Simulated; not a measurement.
# Li2CO3: a single-point run

Wanted: field gradients for Li2CO3.

Program: an electronic-structure code. Level of theory: Kohn-Sham DFT, with the functional, basis and potentials that each input names. These are calculated values, not measurements.

### Step 1. The starting structure

The structure is monoclinic, space group C2/c (No. 15). Conventional cell: a = 8.359 Å, b = 4.974 Å, c = 6.194 Å, α = 90.00°, β = 114.79°, γ = 90.00°. Around Li (site symmetry 1) lie 4 O at 1.90 to 2.03 Å. Around C (site symmetry 2) lie 3 O at 1.27 to 1.29 Å. O (site symmetry 2) has 1 C at 1.27 Å as nearest neighbours. Around O (site symmetry 1) lie 1 C at 1.29 Å.

Coordinates:

```cif
data_structure
_symmetry_space_group_name_H-M 'P 1'
_symmetry_Int_Tables_number 1
_cell_length_a 4.8633
_cell_length_b 4.8633
_cell_length_c 6.1938
_cell_angle_alpha 111.120
_cell_angle_beta 111.120
_cell_angle_gamma 61.508
_cell_volume 116.89
loop_
_atom_site_label
_atom_site_type_symbol
_atom_site_fract_x
_atom_site_fract_y
_atom_site_fract_z
_atom_site_occupancy
Li1 Li 0.75140 0.64220 0.33340 1
Li2 Li 0.35780 0.24860 0.16660 1
Li3 Li 0.24860 0.35780 0.66660 1
Li4 Li 0.64220 0.75140 0.83340 1
C1 C 0.93350 0.06650 0.75000 1
C2 C 0.06650 0.93350 0.25000 1
O1 O 0.67870 0.32130 0.75000 1
O2 O 0.32130 0.67870 0.25000 1
O3 O 0.20940 0.08320 0.81330 1
O4 O 0.91680 0.79060 0.68670 1
O5 O 0.79060 0.91680 0.18670 1
O6 O 0.08320 0.20940 0.31330 1
```

### Step 2. The run

input.yaml

```yaml
crystal:
  lattice:
    - [4.17942, -2.48688, 0.0]
    - [4.17942, 2.48688, 0.0]
    - [-2.59691, 0.0, 5.62306]
  atoms:
    - { symbol: Li, position: [0.7514, 0.6422, 0.3334] }
    - { symbol: Li, position: [0.3578, 0.2486, 0.1666] }
    - { symbol: Li, position: [0.2486, 0.3578, 0.6666] }
    - { symbol: Li, position: [0.6422, 0.7514, 0.8334] }
    - { symbol: C, position: [0.9335, 0.0665, 0.75] }
    - { symbol: C, position: [0.0665, 0.9335, 0.25] }
    - { symbol: O, position: [0.6787, 0.3213, 0.75] }
    - { symbol: O, position: [0.3213, 0.6787, 0.25] }
    - { symbol: O, position: [0.2094, 0.0832, 0.8133] }
    - { symbol: O, position: [0.9168, 0.7906, 0.6867] }
    - { symbol: O, position: [0.7906, 0.9168, 0.1867] }
    - { symbol: O, position: [0.0832, 0.2094, 0.3133] }
kpoints:
  mp_grid: { grid: [6, 6, 4] }
scf:
  occupations: { method: fermi_dirac, width: 0.02 }
  n_extra_bands: 4
hamiltonian:
  xc: pbe
  pseudopotentials: { kind: nc }
output:
  forces: true
  stress: true
  populations: true
  efg:
    quadrupole_moments_barn: { Li: -0.0401, O: -0.02558 }
    contact_densities: true
basis:
  xc_grid: 1
```

The run is started by

```
$ dft run input.yaml --threads 1 --pin off --max-ram 2560MiB --backend cpu --events-out ev --progress --plain --runs-dir out
```

Output:

```text
Error: output.efg without hamiltonian.pseudopotentials.kind: paw|paw_fr|all_electron or hamiltonian.pseudopotentials.kind: all_electron — the all-electron EFG reconstruction needs the PAW one-centre densities; drop the efg request, or set kind: paw (paw_fr under spin-orbit coupling) (under a functional that reads the kinetic-energy density, kind: paw is refused in some combinations and carries risks of its own in the rest: see hamiltonian.xc for the refusals and hamiltonian.pseudopotentials.kind for the risks, both in the input reference; kind: paw is refused beside gw.static_remainder)
```

Run time: 0.01 s. Hardware: 1 thread of Arm Neoverse V2, shared host; peak memory 0.06 GiB.

### Step 3. Diagnosis

Nothing was computed: the input was turned down at the start. It says: «output.efg without hamiltonian.pseudopotentials.kind: paw|paw_fr|all_electron or hamiltonian.pseudopotentials.kind: all_electron — the all-electron EFG reconstruction needs the PAW one-centre densities; drop the efg request ...»

The feature isn't built for the set-up chosen.

What to do: choose a set-up that the feature supports.

### Step 4. Summary of results

```
quantity                            value
  ending                          refused
   cause  not implemented for this set-up
```

In words: The run has to be repeated with the input mended.
